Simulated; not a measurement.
# C9H10N2: single points with varied inputs, part 2 of 2

Gaussian basis; the settings change from run to run.

**7. wPBEh/def2-mTZVPP**

Set apart from the defaults: atoms shaken by 0.03 Å, high accuracy.

in.yaml reads:

```yaml
crystal:
  periodic: [false, false, false]
  atoms:
    - {symbol: C, position_ang: [1.146278, -2.356425, -0.471844]}
    - {symbol: N, position_ang: [-0.001035, -1.569178, 0.106910]}
    - {symbol: C, position_ang: [-1.037884, -2.257810, 0.678012]}
    - {symbol: C, position_ang: [0.055054, -0.209212, 0.058289]}
    - {symbol: C, position_ang: [-1.079778, 0.518032, 0.535864]}
    - {symbol: C, position_ang: [-1.047954, 1.879627, 0.432799]}
    - {symbol: C, position_ang: [-0.056865, 2.606739, -0.141420]}
    - {symbol: C, position_ang: [-0.013114, 4.036358, -0.229803]}
    - {symbol: N, position_ang: [0.002393, 5.174791, -0.339293]}
    - {symbol: C, position_ang: [1.013974, 1.845646, -0.630637]}
    - {symbol: C, position_ang: [1.071443, 0.438567, -0.630182]}
    - {symbol: H, position_ang: [2.066029, -2.135471, 0.058562]}
    - {symbol: H, position_ang: [1.228511, -2.194004, -1.499396]}
    - {symbol: H, position_ang: [0.934558, -3.413158, -0.279528]}
    - {symbol: H, position_ang: [-2.078421, -2.080819, 0.191850]}
    - {symbol: H, position_ang: [-0.962247, -3.355589, 0.689341]}
    - {symbol: H, position_ang: [-1.193024, -1.963818, 1.811914]}
    - {symbol: H, position_ang: [-1.924726, 0.021499, 1.013683]}
    - {symbol: H, position_ang: [-1.874733, 2.488943, 0.835420]}
    - {symbol: H, position_ang: [1.855164, 2.378414, -1.166615]}
    - {symbol: H, position_ang: [1.852242, -0.017629, -1.018819]}
basis:
  gaussian: {orbitals: def2-mTZVPP}
hamiltonian: {xc: {name: wPBEh}}
accuracy: high
output: {forces: true}
```

Run with:

```bash
dft run in.yaml --threads 4 --pin off --events-out ev --progress --plain --max-ram 66560MiB --backend cpu
```

Standard output:

```text
Functional definition: wPBEh
  name "wPBEh"
  cite "Heyd, Scuseria & Ernzerhof, J. Chem. Phys. 118, 8207 (2003) doi:10.1063/1.1564060"
  cite "Krukau, Vydrov, Izmaylov & Scuseria, J. Chem. Phys. 125, 224106 (2006) doi:10.1063/1.2404663"
  cite "Heyd & Scuseria, J. Chem. Phys. 120, 7274 (2004) doi:10.1063/1.1668634"
  cite "Ernzerhof & Perdew, J. Chem. Phys. 109, 3313 (1998) doi:10.1063/1.476928"
  cite "Perdew, Burke & Ernzerhof, Phys. Rev. Lett. 77, 3865 (1996) doi:10.1103/PhysRevLett.77.3865"
  parent pbe
  parameter a = 0.25
  parameter omega = 0.11/bohr
  exchange = wpbe_x - a*pbe_x_sr(omega) + a*exact_x_sr(omega)
  correlation = pbe_c
5922 factors; integrals over basis functions are off by at most 1.4e-7 eV
164 factors; integrals over basis functions are off by at most 1.8e-9 eV
mean field evaluation 1: about -12448.7523 eV, gradient 8.1e1 eV
mean field evaluation 2: about -12442.7169 eV, gradient 9.5e1 eV
mean field evaluation 4: about -12463.7458 eV, gradient 1.0e1 eV
mean field evaluation 8: about -12464.5620 eV, gradient 1.6e0 eV
mean field evaluation 16: about -12464.5678 eV, gradient 4.7e-4 eV
mean field -12464.56779184 eV, -458.0644175625 hartree, gradient 4.6e-8 eV, S^2 0.000000; 0 other end points of the search recorded, 0 dependent functions left out
the calculation of the forces begins
reference -12464.56779646 eV, -458.0644177324 hartree; 39, 39 occupied and 230, 230 virtual orbitals, 5922 factors
Total energy: -12464.56779646 eV, -458.0644177324 hartree
Atom 0 at     1.146278    -2.356425    -0.471844 Å, force    -1.659126    -0.068830     2.571941 eV/Å
Atom 1 at    -0.001035    -1.569178     0.106910 Å, force     3.329049    -0.537078    -1.579334 eV/Å
Atom 2 at    -1.037884    -2.257810     0.678012 Å, force    -4.041131    -0.525906     2.741125 eV/Å
Atom 3 at     0.055054    -0.209212     0.058289 Å, force    -2.011087    -1.081973    -0.270742 eV/Å
Atom 4 at    -1.079778     0.518032     0.535864 Å, force     1.038170    -0.193770     0.028907 eV/Å
Atom 5 at    -1.047954     1.879627     0.432799 Å, force    -2.814445     0.955596     1.383342 eV/Å
Atom 6 at    -0.056865     2.606739    -0.141420 Å, force     2.377456    -0.059442    -0.810929 eV/Å
Atom 7 at    -0.013114     4.036358    -0.229803 Å, force    -0.358298    -1.748191     0.108956 eV/Å
Atom 8 at     0.002393     5.174791    -0.339293 Å, force     0.078459     1.202178    -0.050997 eV/Å
Atom 9 at     1.013974     1.845646    -0.630637 Å, force     1.777705     0.117642    -1.725241 eV/Å
Atom 10 at     1.071443     0.438567    -0.630182 Å, force    -3.612173     4.403850     2.576853 eV/Å
Atom 11 at     2.066029    -2.135471     0.058562 Å, force     0.320302     0.270758    -0.028424 eV/Å
Atom 12 at     1.228511    -2.194004    -1.499396 Å, force     0.269876     0.328230    -1.809875 eV/Å
Atom 13 at     0.934558    -3.413158    -0.279528 Å, force    -0.004393     0.182759    -0.190665 eV/Å
Atom 14 at    -2.078421    -2.080819     0.191850 Å, force     1.477299     0.003483     0.514655 eV/Å
Atom 15 at    -0.962247    -3.355589     0.689341 Å, force     0.569685     0.436899    -0.219035 eV/Å
Atom 16 at    -1.193024    -1.963818     1.811914 Å, force     0.213860    -0.496876    -1.852602 eV/Å
Atom 17 at    -1.924726     0.021499     1.013683 Å, force     0.358825     0.163918    -0.201955 eV/Å
Atom 18 at    -1.874733     2.488943     0.835420 Å, force     0.122821    -0.618724    -0.112852 eV/Å
Atom 19 at     1.855164     2.378414    -1.166615 Å, force    -0.991091    -0.558659     0.744242 eV/Å
Atom 20 at     1.852242    -0.017629    -1.018819 Å, force     3.558238    -2.175863    -1.817369 eV/Å
Dipole moment:     0.071648    -1.623996     0.065966 e Å
```

Run time: 34 s. Hardware: 4 threads of AMD EPYC 7R13, shared host; peak memory 2.8 GiB.

Largest force 6.252 eV/Å, dipole 7.81 D.

**8. r2SCANh/aug-pcseg-2**

Set apart from the defaults: unrestricted orbitals, D3(BJ) with three-body dispersion, relativity set to scalar.

in.yaml reads:

```yaml
crystal:
  periodic: [false, false, false]
  atoms:
    - {symbol: C, position_ang: [1.107553, -2.328339, -0.450080]}
    - {symbol: N, position_ang: [0.006477, -1.577458, 0.094020]}
    - {symbol: C, position_ang: [-1.087113, -2.267226, 0.726884]}
    - {symbol: C, position_ang: [0.000671, -0.217433, 0.012570]}
    - {symbol: C, position_ang: [-1.061653, 0.540438, 0.542450]}
    - {symbol: C, position_ang: [-1.063070, 1.914170, 0.457518]}
    - {symbol: C, position_ang: [-0.011497, 2.596163, -0.156243]}
    - {symbol: C, position_ang: [-0.017625, 4.014702, -0.241397]}
    - {symbol: N, position_ang: [-0.022525, 5.165904, -0.310591]}
    - {symbol: C, position_ang: [1.046255, 1.854768, -0.684563]}
    - {symbol: C, position_ang: [1.056775, 0.480782, -0.604535]}
    - {symbol: H, position_ang: [2.057827, -2.063519, 0.027985]}
    - {symbol: H, position_ang: [1.215911, -2.170822, -1.529582]}
    - {symbol: H, position_ang: [0.933845, -3.389284, -0.282897]}
    - {symbol: H, position_ang: [-2.040387, -2.068901, 0.223344]}
    - {symbol: H, position_ang: [-0.904841, -3.339080, 0.686455]}
    - {symbol: H, position_ang: [-1.194903, -1.983315, 1.780324]}
    - {symbol: H, position_ang: [-1.894298, 0.049449, 1.026106]}
    - {symbol: H, position_ang: [-1.891014, 2.476120, 0.872580]}
    - {symbol: H, position_ang: [1.869614, 2.370187, -1.164122]}
    - {symbol: H, position_ang: [1.893990, -0.057306, -1.026227]}
basis:
  gaussian: {orbitals: aug-pcseg-2}
magnetization: {spin_polarized: true, initial_magnetization: 0}
hamiltonian: {xc: {name: r2SCANh}, dispersion: d3bjatm, pseudopotentials: {relativity: scalar}}
output: {forces: true}
```

Run with:

```bash
dft run in.yaml --threads 4 --pin off --events-out ev --progress --plain --max-ram 66560MiB --backend cuda --devices 0, --max-vram 37GiB
```

Standard output:

```text
Functional definition: r2SCANh
  name "r2SCANh"
  cite "Bursch, Neugebauer, Ehlert & Grimme, J. Chem. Phys. 156, 134105 (2022) doi:10.1063/5.0086040"
  cite "Furness, Kaplan, Ning, Perdew & Sun, J. Phys. Chem. Lett. 11, 8208 (2020) doi:10.1021/acs.jpclett.0c02405"
  cite "Furness, Kaplan, Ning, Perdew & Sun, J. Phys. Chem. Lett. 11, 9248 (2020) doi:10.1021/acs.jpclett.0c03077"
  parent r2scan
  parameter a = 0.1
  parameter k0 = 0.174
  parameter k1 = 0.065
  parameter a1 = 4.9479
  exchange = (1 - a)*r2scan_x(k0 = k0, k1 = k1, a1 = a1) + a*exact_x
  correlation = r2scan_c
2794 factors; their error is unknown
mean field evaluation 1: about -12458.7447 eV, gradient 6.3e1 eV
mean field evaluation 2: about -12452.6278 eV, gradient 7.1e1 eV
mean field evaluation 4: about -12476.7620 eV, gradient 8.8e0 eV
mean field evaluation 8: about -12477.1381 eV, gradient 7.4e-1 eV
mean field evaluation 16: about -12477.0321 eV, gradient 8.9e-3 eV
mean field -12477.03213100 eV, -458.5224735783 hartree, gradient 7.3e-5 eV, S^2 0.000000; 0 other end points of the search recorded, 7 dependent functions left out
the calculation of the forces begins
reference -12477.03216793 eV, -458.5224749351 hartree; 39, 39 occupied and 690, 690 virtual orbitals, 2794 factors
Total energy: -12477.23139290 eV, -458.5297963177 hartree
Relativity: scalar
Atom 0 at     1.107553    -2.328339    -0.450080 Å, force     0.170303    -0.159547    -0.081263 eV/Å
Atom 1 at     0.006477    -1.577458     0.094020 Å, force    -0.000294     0.034590    -0.002262 eV/Å
Atom 2 at    -1.087113    -2.267226     0.726884 Å, force    -0.168930    -0.150093     0.099919 eV/Å
Atom 3 at     0.000671    -0.217433     0.012570 Å, force    -0.000139     0.039339    -0.002412 eV/Å
Atom 4 at    -1.061653     0.540438     0.542450 Å, force    -0.113626    -0.030634     0.063492 eV/Å
Atom 5 at    -1.063070     1.914170     0.457518 Å, force    -0.119419     0.026635     0.063816 eV/Å
Atom 6 at    -0.011497     2.596163    -0.156243 Å, force    -0.000927     0.165139    -0.010138 eV/Å
Atom 7 at    -0.017625     4.014702    -0.241397 Å, force     0.000887    -0.163504     0.009597 eV/Å
Atom 8 at    -0.022525     5.165904    -0.310591 Å, force    -0.000320     0.048067    -0.002734 eV/Å
Atom 9 at     1.046255     1.854768    -0.684563 Å, force     0.119527     0.019843    -0.065951 eV/Å
Atom 10 at     1.056775     0.480782    -0.604535 Å, force     0.113858    -0.037033    -0.059482 eV/Å
Atom 11 at     2.057827    -2.063519     0.027985 Å, force    -0.095657    -0.014987    -0.045882 eV/Å
Atom 12 at     1.215911    -2.170822    -1.529582 Å, force    -0.013454    -0.003902     0.106362 eV/Å
Atom 13 at     0.933845    -3.389284    -0.282897 Å, force     0.014387     0.120859    -0.016731 eV/Å
Atom 14 at    -2.040387    -2.068901     0.223344 Å, force     0.096008    -0.008707     0.047138 eV/Å
Atom 15 at    -0.904841    -3.339080     0.686455 Å, force    -0.015348     0.121859     0.002323 eV/Å
Atom 16 at    -1.194903    -1.983315     1.780324 Å, force     0.013278    -0.016355    -0.105070 eV/Å
Atom 17 at    -1.894298     0.049449     1.026106 Å, force     0.081835     0.050910    -0.047851 eV/Å
Atom 18 at    -1.891014     2.476120     0.872580 Å, force     0.077160    -0.051199    -0.038990 eV/Å
Atom 19 at     1.869614     2.370187    -1.164122 Å, force    -0.076811    -0.046844     0.044674 eV/Å
Atom 20 at     1.893990    -0.057306    -1.026227 Å, force    -0.082318     0.055562     0.041444 eV/Å
Dipole moment:     0.007385    -1.672858     0.100751 e Å
```

Wall time 20 s (1 × H100 (card shared with other runs) with 4 threads of AMD EPYC 7R13, shared host); peak host memory 1.6 GiB.

Largest force 0.247 eV/Å, dipole 8.05 D, ⟨S²⟩ 0.000.

**9. B2PLYP/6-31++G****

Options: unrestricted orbitals, density fitting with cc-pVTZ-jkfit, the search for lower states set to off.

in.yaml, as its differences from that of step 8:

```diff
@@ -25,5 +25,5 @@
 basis:
-  gaussian: {orbitals: aug-pcseg-2}
+  gaussian: {orbitals: "6-31++G**", fitting: {mean_field: cc-pVTZ-jkfit}}
 magnetization: {spin_polarized: true, initial_magnetization: 0}
-hamiltonian: {xc: {name: r2SCANh}, dispersion: d3bjatm, pseudopotentials: {relativity: scalar}}
-output: {forces: true}
+hamiltonian: {xc: {name: B2PLYP}}
+scf: {lower_state_search: off}
```

Run with:

```bash
dft run in.yaml --threads 4 --pin off --events-out ev --progress --plain --max-ram 66560MiB --backend cpu
```

Standard output:

```text
Functional definition: B2PLYP
  name "B2PLYP"
  cite "Grimme, J. Chem. Phys. 124, 034108 (2006) doi:10.1063/1.2148954"
  cite "Becke, Phys. Rev. A 38, 3098 (1988) doi:10.1103/PhysRevA.38.3098"
  cite "Lee, Yang & Parr, Phys. Rev. B 37, 785 (1988) doi:10.1103/PhysRevB.37.785"
  parameter a = 0.53
  parameter c = 0.27
  exchange = (1 - a)*b88_x + a*exact_x
  correlation = (1 - c)*lyp_c + c*(mp2_os + mp2_ss)
these checks for a lower state are left out or cut short: stability, starts, cluster_reference, orbital_swaps, neighbouring_geometries, increment
1169 factors; integrals over basis functions are off by at most 2.0e-1 eV
mean field evaluation 1: about -12438.3303 eV, gradient 4.7e1 eV
mean field evaluation 2: about -12438.3293 eV, gradient 4.7e1 eV
mean field evaluation 4: about -12448.6622 eV, gradient 9.7e0 eV
mean field evaluation 8: about -12449.0679 eV, gradient 2.5e-1 eV
mean field evaluation 16: about -12449.0682 eV, gradient 6.4e-5 eV
mean field -12449.06824123 eV, -457.4948195837 hartree, gradient 3.6e-6 eV, S^2 0.000000; 0 other end points of the search recorded, 0 dependent functions left out
11 core orbitals not correlated: weight in the atoms' cores, before any rotation towards them, 1.000 or more for the frozen orbitals, at most 0.000 for the correlated occupied ones
reference -12449.06851848 eV, -457.4948297725 hartree; 28, 28 occupied and 230, 230 virtual orbitals, 1169 factors
second order -51.67634863 eV of doubles, -0.00000000 eV of singles
Total energy: -12463.02113261 eV, -458.0075788844 hartree
Checks for a lower state left out: stability, starts, cluster_reference, orbital_swaps, neighbouring_geometries, increment
```

It took 9.5 s on 4 threads of AMD EPYC 7R13, shared host.

⟨S²⟩ 0.000.

**10. PBEsol/aug-cc-pVDZ**

This run has atoms shaken by 0.03 Å.

in.yaml reads:

```yaml
crystal:
  periodic: [false, false, false]
  atoms:
    - {symbol: C, position_ang: [1.094654, -2.363921, -0.488208]}
    - {symbol: N, position_ang: [0.031396, -1.612383, 0.074162]}
    - {symbol: C, position_ang: [-1.072840, -2.299757, 0.706611]}
    - {symbol: C, position_ang: [0.039448, -0.225880, 0.020843]}
    - {symbol: C, position_ang: [-1.062994, 0.521948, 0.517718]}
    - {symbol: C, position_ang: [-1.059637, 1.936932, 0.429216]}
    - {symbol: C, position_ang: [0.002967, 2.602169, -0.187422]}
    - {symbol: C, position_ang: [-0.057185, 4.011464, -0.240235]}
    - {symbol: N, position_ang: [-0.020686, 5.196458, -0.333440]}
    - {symbol: C, position_ang: [1.009803, 1.862126, -0.628390]}
    - {symbol: C, position_ang: [1.043322, 0.468703, -0.633411]}
    - {symbol: H, position_ang: [2.013177, -2.059628, 0.011182]}
    - {symbol: H, position_ang: [1.183551, -2.141262, -1.494432]}
    - {symbol: H, position_ang: [0.936285, -3.360566, -0.256159]}
    - {symbol: H, position_ang: [-2.029908, -2.090826, 0.209276]}
    - {symbol: H, position_ang: [-0.889905, -3.318712, 0.725008]}
    - {symbol: H, position_ang: [-1.164390, -1.996808, 1.777516]}
    - {symbol: H, position_ang: [-1.843787, 0.083920, 0.992094]}
    - {symbol: H, position_ang: [-1.927204, 2.480636, 0.916484]}
    - {symbol: H, position_ang: [1.906839, 2.378393, -1.162525]}
    - {symbol: H, position_ang: [1.902267, -0.016891, -1.005946]}
basis:
  gaussian: {orbitals: aug-cc-pVDZ}
hamiltonian: {xc: {name: PBEsol}}
output: {forces: true}
```

Run with:

```bash
dft run in.yaml --threads 4 --pin off --events-out ev --progress --plain --max-ram 66560MiB --backend cuda --devices 0, --max-vram 37GiB
```

Standard output:

```text
Functional definition: PBEsol
  name "PBEsol"
  cite "Perdew et al., Phys. Rev. Lett. 100, 136406 (2008) doi:10.1103/PhysRevLett.100.136406"
  cite "Perdew, Burke & Ernzerhof, Phys. Rev. Lett. 77, 3865 (1996) doi:10.1103/PhysRevLett.77.3865"
  parent pbesol
  exchange = pbesol_x
  correlation = pbesol_c
3150 factors; their error is unknown
mean field evaluation 1: about -12382.8823 eV, gradient 9.8e1 eV
mean field evaluation 2: about -12318.8866 eV, gradient 1.7e2 eV
mean field evaluation 4: about -12407.3058 eV, gradient 1.9e1 eV
mean field evaluation 8: about -12408.2898 eV, gradient 8.9e-1 eV
mean field evaluation 16: about -12408.1932 eV, gradient 1.0e-2 eV
mean field -12408.19318523 eV, -455.9926889818 hartree, gradient 2.4e-5 eV, S^2 0.000000; 0 other end points of the search recorded, 0 dependent functions left out
the calculation of the forces begins
reference -12408.19331187 eV, -455.9926936358 hartree; 39, 39 occupied and 304, 304 virtual orbitals, 3150 factors
Total energy: -12408.19331187 eV, -455.9926936358 hartree
Atom 0 at     1.094654    -2.363921    -0.488208 Å, force     0.283676     1.917523     2.074607 eV/Å
Atom 1 at     0.031396    -1.612383     0.074162 Å, force    -1.176668     1.130092     0.632325 eV/Å
Atom 2 at    -1.072840    -2.299757     0.706611 Å, force    -0.002181     2.710452     0.565127 eV/Å
Atom 3 at     0.039448    -0.225880     0.020843 Å, force    -1.383356    -1.538127    -0.061340 eV/Å
Atom 4 at    -1.062994     0.521948     0.517718 Å, force     2.757826     2.888644    -1.371352 eV/Å
Atom 5 at    -1.059637     1.936932     0.429216 Å, force    -1.613571    -1.598602     1.045118 eV/Å
Atom 6 at     0.002967     2.602169    -0.187422 Å, force    -3.014394     1.890438     1.698556 eV/Å
Atom 7 at    -0.057185     4.011464    -0.240235 Å, force     0.652572     2.010590    -0.447978 eV/Å
Atom 8 at    -0.020686     5.196458    -0.333440 Å, force    -0.218141    -1.270130     0.185447 eV/Å
Atom 9 at     1.009803     1.862126    -0.628390 Å, force     5.001774    -1.051580    -3.218697 eV/Å
Atom 10 at     1.043322     0.468703    -0.633411 Å, force    -0.258874     1.352059     0.806166 eV/Å
Atom 11 at     2.013177    -2.059628     0.011182 Å, force     0.971038     0.061547     0.213889 eV/Å
Atom 12 at     1.183551    -2.141262    -1.494432 Å, force     0.367018     0.130729    -3.010531 eV/Å
Atom 13 at     0.936285    -3.360566    -0.256159 Å, force    -0.314764    -2.672104     0.138254 eV/Å
Atom 14 at    -2.029908    -2.090826     0.209276 Å, force    -0.397599     0.012142    -0.210016 eV/Å
Atom 15 at    -0.889905    -3.318712     0.725008 Å, force     0.445874    -2.698962    -0.187968 eV/Å
Atom 16 at    -1.164390    -1.996808     1.777516 Å, force    -0.114136     0.098387    -0.066256 eV/Å
Atom 17 at    -1.843787     0.083920     0.992094 Å, force    -2.790031    -1.702656     1.677302 eV/Å
Atom 18 at    -1.927204     2.480636     0.916484 Å, force     0.805070    -0.299290    -0.623105 eV/Å
Atom 19 at     1.906839     2.378393    -1.162525 Å, force    -1.296749    -0.612072     0.857665 eV/Å
Atom 20 at     1.902267    -0.016891    -1.005946 Å, force     1.295614    -0.759078    -0.697212 eV/Å
Dipole moment:     0.007520    -1.655291     0.126365 e Å
```

Wall time 11 s (1 × H100 (card shared with other runs) with 4 threads of AMD EPYC 7R13, shared host).

Largest force 6.040 eV/Å, dipole 7.97 D.

**11. The runs in one table**

```csv
level,charge,multiplicity,geometry,functions,energy (eV),time
r2SCAN0/ANO-RCC-VTZP,0,1,relaxed,470,-12477.086,10 s
BCCD(T)/def2-SVP,0,3,relaxed,204,-12426.907,80 s
LC-wPBE/def2-TZVPD,0,1,relaxed,497,-12470.867,8.5 s
PBE0-DH/def2-SVP,-1,2,"shaken, point charge",204,-12425.024,2 min
r2SCAN0/x2c-TZVPPall,0,1,relaxed,481,-12476.465,6.5 s
wPBEh/def2-mTZVPP,0,1,shaken,269,-12464.568,34 s
r2SCANh/aug-pcseg-2,0,1,relaxed,736,-12477.231,20 s
B2PLYP/6-31++G**,0,1,relaxed,269,-12463.021,9.5 s
PBEsol/aug-cc-pVDZ,0,1,shaken,343,-12408.193,11 s
```

**12. Summary of results**

What follows sums up all 2 parts.

```
                                         quantity                        value
                                             runs                            9
                                         quickest  r2SCAN0/x2c-TZVPPall, 6.5 s
                                          slowest      PBE0-DH/def2-SVP, 2 min
spread of total energies, same state and geometry                      14.2 eV
                  dipole, same state and geometry               7.75 to 8.05 D
```

What this shows: PBE0-DH/def2-SVP took 18 times as long as r2SCAN0/x2c-TZVPPall. The jobs differ in tasks and options as well as level. The totals spread over 14 eV; they can't be compared across methods or bases. At the PBE0-D4/def2-TZVP geometry and in the same state, runs without warnings or point charges leave forces up to 1.16 eV/Å (LC-wPBE/def2-TZVPD), against 6.3 eV/Å where the atoms were moved.
